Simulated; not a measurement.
# Ba: how the settings move a single-point run

How sensitive is a single-point run of Ba to its settings? A reference run comes first, then one run with altered input.

This is Ba in the fcc structure; at room conditions it is bcc.

Computed with an electronic-structure code (reference: DFT, PBEsol, all-electron LAPW, scalar-relativistic; levels and slopes on a fine mesh, independent-particle optical spectra, unless a step's input says otherwise).

1 further run of the same task is left out (for a known fault of the program).

## Step 1: The starting structure

The structure is cubic, space group Fm-3m (No. 225). Conventional cell: a = 6.166 Å, b = 6.166 Å, c = 6.166 Å, α = 90.00°, β = 90.00°, γ = 90.00°. Ba (site symmetry m-3m) is surrounded by 12 Ba at 4.36 Å.

Coordinates:

```cif
data_structure
_symmetry_space_group_name_H-M 'Fm-3m'
_symmetry_Int_Tables_number 225
_cell_length_a 6.1660
_cell_length_b 6.1660
_cell_length_c 6.1660
_cell_angle_alpha 90.000
_cell_angle_beta 90.000
_cell_angle_gamma 90.000
_cell_volume 234.43
loop_
_atom_site_label
_atom_site_type_symbol
_atom_site_symmetry_multiplicity
_atom_site_Wyckoff_symbol
_atom_site_fract_x
_atom_site_fract_y
_atom_site_fract_z
_atom_site_occupancy
Ba1 Ba 4 a 0.00000 0.00000 0.00000 1
```

## Step 2: Baseline

Input file input.yaml:

```yaml
crystal:
  lattice:
    - [0.0, 3.08300853807, 3.08300853807]
    - [3.08300853807, 0.0, 3.08300853807]
    - [3.08300853807, 3.08300853807, 0.0]
  atoms:
    - { symbol: Ba, position: [0.0, 0.0, 0.0] }
kpoints:
  mp_grid: { grid: [10, 10, 10] }
scf:
  occupations: { method: fermi_dirac, width: 0.1 }
hamiltonian:
  xc: pbesol
  pseudopotentials: { kind: all_electron, lapw: { basis_error: 0.001 } }
output:
  forces: true
  stress: true
  eigenvalues: true
  eigenstates:
    nscf_kmesh: { grid: [16, 16, 16] }
    de_dk: true
    e_range: [-14, 14]
  optics:
    e_range: [0, 25]
    de: 0.2
    sigma: 0.25
    bands: { spectra_wanted_up_to: 25 }
    nscf_kmesh: { grid: [16, 16, 16] }
    drude_damping: 0.2
checkpoint:
  write: ck
  write_wavefunctions: false
```

On the command line:

```bash
dft run input.yaml --threads 1 --pin off --max-ram 3072MiB --backend cpu --events-out ev --progress --plain --runs-dir out
```

Excerpt of the output:

```text
[...]
Basis set: ecut = 73.39242507350257 eV, 65 PW (Γ), exchange–correlation at level 2
[...]
k-points: 47 of 1000
[...]
SCF iter   1: F=—  HF=-221285.388023 eV  |F-HF|=—  |Δ(HF+E_count)|=         —  Δρ=1.49e-3  dr2=2.73e-3  ethr=1.33e-5  ⟨swp⟩=6.5  Hψ=5260  notcnv=0
preconditioner: auto → Kerker (q_TF=auto, 2.281 Å⁻¹)  [metal: Δε(μ)=0.051 eV  Ē_g=2.849 eV  σ=0.100 eV  W_gap=0.12  n_scr=14 (ndim 8)  ℏωp=6.9 eV  f_vac=0.000  D(μ)=1.73/eV (n_scr^D=14)]
SCF iter   2: F=—  HF=-221285.388271 eV  |F-HF|=—  |Δ(HF+E_count)|=   2.48e-4  Δρ=1.17e-3  dr2=1.79e-3  ethr=1.33e-5  ⟨swp⟩=2.0  Hψ=2205  notcnv=0
[...]
SCF iter   9: F=—  HF=-221285.388676 eV  |F-HF|=—  |Δ(HF+E_count)|=   1.69e-9  Δρ=2.98e-7  dr2=5.58e-11  ethr=7.45e-12  ⟨swp⟩=2.4  Hψ=2226  notcnv=0
SCF iter  10: F=-221285.388676 eV  HF=-221285.388676 eV  |F-HF|=1.46e-10  |Δ(HF+E_count)|=  2.62e-10  Δρ=7.08e-8  dr2=2.95e-12  ethr=1.00e-12  ⟨swp⟩=2.0  Hψ=2205  notcnv=0
[...]
SCF converged after 10 iterations
Free energy (F): -221285.388676 eV
[...]
E sigma→0 (E₀):  -221285.360466 eV
[...]
Fermi energy:    8.287274 eV
[...]
  P = ⅓ Tr σ = -0.0054 GPa (-0.054 kbar)
[...]
```

Run time: 66 s. Hardware: 1 thread of Arm Neoverse N1, shared host; peak memory 0.32 GiB.

## Step 3: Changing settings: occupations.method cold, occupations.width 0.15, accuracy low

input.yaml, as its differences from that of step 2:

```diff
@@ -10,3 +10,3 @@
 scf:
-  occupations: { method: fermi_dirac, width: 0.1 }
+  occupations: { method: cold, width: 0.15 }
 hamiltonian:
@@ -32 +32,2 @@
   write_wavefunctions: false
+accuracy: low
```

On the command line:

```bash
dft run input.yaml --threads 1 --pin off --max-ram 3072MiB --backend cpu --events-out ev --progress --plain --runs-dir out
```

The log of the run:

```text
LAPW: plane waves up to 4.389 Å⁻¹, error target 1.0e-3 eV per atom; small_component_spin mean_spin; Ba in spheres of 2.180 Å, 20 of its electrons in bands, Dirac shells [] (how accurate: hamiltonian.pseudopotentials.lapw.basis_error, Limitations)
Engine: dft
Pseudopotentials: kind: all_electron
Pseudopotential: Ba, LAPW, valence charge 20, lapw/all_electron/scalar/gaussian/Ba, Koelling and Harmon's equation, gaussian nucleus
Functional definition: PBEsol
  exchange = pbesol_x
  correlation = pbesol_c
Crystal: 1 atoms, lattice volume = 58.608 Å³
Basis set: ecut = 73.39242507350257 eV, 65 PW (Γ), exchange–correlation at level 2
Bands: 14, of which v1, the nominal top of the filled ones, is band 10 counted from 1 (9 counted from 0)
Symmetry: 48 space group operations
Space group: Fm-3m (ITA 225), of the structure as read, at distance tolerance 3.9e-5 Å
k-points: 47 of 1000
Non-local potential: Ba, projectors of the file, none
Initial density: superposition of atomic densities (chi_scale 0.1, normalization cell)
Initial wavefunctions: plane waves of lowest kinetic energy (no species holds an atomic orbital)
Functional: x = pbesol(κ = 0.804, μ = 0.12345679012345678), c = pbesol(β = 0.046)
iter 1 solved again at ethr=1.94e-5 eV; its pass at ethr=1.00e-1 eV (dr2=3.87e-3 eV) is discarded
SCF iter   1: F=—  HF=-221285.358793 eV  |F-HF|=—  |Δ(HF+E_count)|=         —  Δρ=1.75e-3  dr2=3.96e-3  ethr=1.94e-5  ⟨swp⟩=6.3  Hψ=5198  notcnv=0
preconditioner: auto → Kerker (q_TF=auto, 2.281 Å⁻¹)  [metal: Δε(μ)=0.051 eV  Ē_g=2.849 eV  σ=0.150 eV  W_gap=0.21  n_scr=14 (ndim 8)  ℏωp=6.9 eV  f_vac=0.000  D(μ)=2.19/eV (n_scr^D=14)]
SCF iter   2: F=—  HF=-221285.358965 eV  |F-HF|=—  |Δ(HF+E_count)|=   1.72e-4  S|Δr|=    0.00e0  Δρ=1.38e-3  dr2=2.55e-3  ethr=1.94e-5  ⟨swp⟩=2.0  Hψ=2176  notcnv=0
SCF iter   3: F=—  HF=-221285.359442 eV  |F-HF|=—  |Δ(HF+E_count)|=   4.77e-4  S|Δr|=    0.00e0  Δρ=7.16e-4  dr2=7.38e-4  ethr=1.28e-5  ⟨swp⟩=2.0  Hψ=2176  notcnv=0
SCF iter   4: F=—  HF=-221285.359323 eV  |F-HF|=—  |Δ(HF+E_count)|=   1.19e-4  S|Δr|=    0.00e0  Δρ=3.06e-4  dr2=1.39e-4  ethr=3.69e-6  ⟨swp⟩=2.0  Hψ=2176  notcnv=0
iter 5 solved again at ethr=9.98e-9 eV; its pass at ethr=6.95e-7 eV (dr2=2.00e-6 eV) is discarded
SCF iter   5: F=—  HF=-221285.359293 eV  |F-HF|=—  |Δ(HF+E_count)|=   2.98e-5  S|Δr|=    0.00e0  Δρ=4.01e-5  dr2=2.00e-6  ethr=9.98e-9  ⟨swp⟩=2.0  Hψ=3506  notcnv=0
SCF iter   6: F=—  HF=-221285.359293 eV  |F-HF|=—  |Δ(HF+E_count)|=   4.07e-7  S|Δr|=    0.00e0  Δρ=1.96e-5  dr2=5.66e-7  ethr=9.98e-9  ⟨swp⟩=2.0  Hψ=2176  notcnv=0
SCF iter   7: F=—  HF=-221285.359293 eV  |F-HF|=—  |Δ(HF+E_count)|=   7.54e-8  S|Δr|=    0.00e0  Δρ=5.84e-6  dr2=4.79e-8  ethr=2.83e-9  ⟨swp⟩=2.0  Hψ=2176  notcnv=0
SCF iter   8: F=—  HF=-221285.359293 eV  |F-HF|=—  |Δ(HF+E_count)|=   8.00e-9  S|Δr|=    0.00e0  Δρ=1.72e-6  dr2=1.72e-9  ethr=2.40e-10  ⟨swp⟩=2.0  Hψ=2176  notcnv=0
SCF iter   9: F=—  HF=-221285.359293 eV  |F-HF|=—  |Δ(HF+E_count)|=   1.34e-9  S|Δr|=    0.00e0  Δρ=3.60e-7  dr2=6.82e-11  ethr=8.58e-12  ⟨swp⟩=2.6  Hψ=2204  notcnv=0
SCF iter  10: F=-221285.359293 eV  HF=-221285.359293 eV  |F-HF|=2.33e-10  |Δ(HF+E_count)|=  2.04e-10  S|Δr|=    0.00e0  Δρ=4.98e-8  dr2=1.27e-12  ethr=1.00e-12  ⟨swp⟩=2.0  Hψ=2177  notcnv=0
SCF 1 converged in 10 iterations: F = -221285.359293 eV  dr2 = 1.27e-12
NSCF: frozen V_eff on 145 k-points
the basis was enlarged: its passes take 13.7 MiB over the memory plan, 1 of 1 planned eigensolver slots
NSCF: frozen V_eff on 145 k-points
SCF converged after 10 iterations
Stability not checked: this state was not tested for a lower state beside it, because cold or Methfessel-Paxton smearing, or corrected tetrahedra, fill the levels in a way that the test cannot read (fill_not_monotonic; see scf.lower_state_search)
Free energy (F): -221285.359293 eV
Harris-Foulkes:  -221285.359293 eV  (|F-HF|=2.33e-10)
Internal energy: -221285.355026 eV  (E = F + TS)
E sigma→0 (E₀):  -221285.357871 eV
Entropy (-TS):   -0.004267 eV (-4.267 meV/atom)
Fermi energy:    8.289662 eV
--- Per-component energies (eV) ---
  E_band       = -821.313511
  E_kinetic    = 235766.015257
  E_xc         = -5304.791964
  E_electrostatic = -451746.578320  (all electrons and nuclei)
  E_smearing   = -0.004267  (= −TS)
  E_closure    = 0.000000  (closes the sum)
  E_atoms      = -221283.258438  (free atoms, spherical and without spin; not in F)
  Σ components = -221285.359293   (vs F -221285.359293, Δ=0.00e0)
  Basis errors (estimates in eV, not in F): energy 2.8e-4 per atom: plane waves 2.7e-4 (1.4e-4 summed), levels above the bands 1.9e-227, relativity 2.3e-9, radial functions 1.2e-5, core shells 2.9e-7; eigenvalues (radial functions only) 1.5e-6; not estimated: angular momenta, meshes, grids; target (lapw.basis_error) 1.0e-3; muffin-tin radii Ba 2.180 Å
--- Forces (eV/Å), atoms counted from 1 ---
  atom   1  Ba    -0.00000000    -0.00000000    -0.00000000
  max |Σ_I F_I| component: 4.11e-33 eV/Å
--- Stress (GPa, compression-positive) ---
       -0.049779      -0.000000       0.000000
       -0.000000      -0.049779       0.000000
        0.000000       0.000000      -0.049779
  P = ⅓ Tr σ = -0.0498 GPa (-0.498 kbar)
--- Band table (eV; the first three rows and the last of 47) ---
  k-point 0: bands = ["-76.2068", "-76.2068", "-76.2068", "-76.2044", "-76.2044", "-20.4502", "-5.3355", "-5.3355", "-5.3355", "5.4623", "10.1382", "10.1382", "10.1382", "11.8534"]
  k-point 1: bands = ["-76.2068", "-76.2068", "-76.2068", "-76.2044", "-76.2044", "-20.4449", "-5.3962", "-5.3429", "-5.3429", "5.6547", "9.8863", "10.2214", "10.2214", "11.6998"]
  k-point 2: bands = ["-76.2068", "-76.2068", "-76.2068", "-76.2044", "-76.2044", "-20.4312", "-5.5501", "-5.3623", "-5.3623", "6.1672", "9.4549", "10.3378", "10.3378", "11.5754"]
  k-point 46: bands = ["-76.2068", "-76.2068", "-76.2068", "-76.2044", "-76.2044", "-20.3764", "-5.7710", "-5.6663", "-5.5537", "8.0817", "8.7167", "9.4426", "10.7488", "13.5924"]
--- Fermi surface from the table of eigenstates, both spin states counted (twice the sheets' area in a run without spin) ---
  How far the three rows differ hints at the mesh's error and does not bound it.
  reading                E - E_F (eV)   area (Å⁻²)  resistivity times mean free path along x, y, z (Ω·m²), under one mean free path over the surface
  by tetrahedra               -0.0153       14.907  2.0508e-15  2.0508e-15  2.0508e-15
  by the states' slopes        0.0001       15.149  2.0181e-15  2.0181e-15  2.0181e-15
  on every second point       -0.0499       10.371  2.9479e-15  2.9479e-15  2.9479e-15
```

Wall time 73 s (1 thread of Arm Neoverse N1, shared host); peak memory 0.3 GiB.

Changing the smearing moves the energy by +2.6 meV/atom (σ→0 values).

## Step 4: All runs together

| run | ending | energy change | pressure (GPa) | gap (eV) | force (eV/Å) | cycles | time |
| --- | --- | --- | --- | --- | --- | --- | --- |
| reference | converged | 0 | 0.0 | 0.00 | 0.00 | - | 66 s |
| 1: occupations.method cold, occupations.width 0.15, accuracy low | converged | +2.6 meV/atom (σ→0) | 0.0 | 0.00 | 0.00 | 10 | 73 s |

Residual by cycle in the longest SCF loop of each run; runs are numbered as in the table. The quantity is the density residual dr2, in eV.

| cycle | reference | run 1 |
| --- | --- | --- |
| 1 | 0.00273 | 0.00396 |
| 2 | 0.00179 | 0.00255 |
| 3 | 5.6e-4 | 7.4e-4 |
| 4 | 1.4e-4 | 1.4e-4 |
| 5 | 1.6e-6 | 2.0e-6 |
| 6 | 4.4e-7 | 5.7e-7 |
| 7 | 3.4e-8 | 4.8e-8 |
| 8 | 1.5e-9 | 1.7e-9 |
| 9 | 5.6e-11 | 6.8e-11 |
| 10 | 3.0e-12 | 1.3e-12 |

What this shows: Changing the smearing moves the energy by +2.6 meV/atom (σ→0 values).
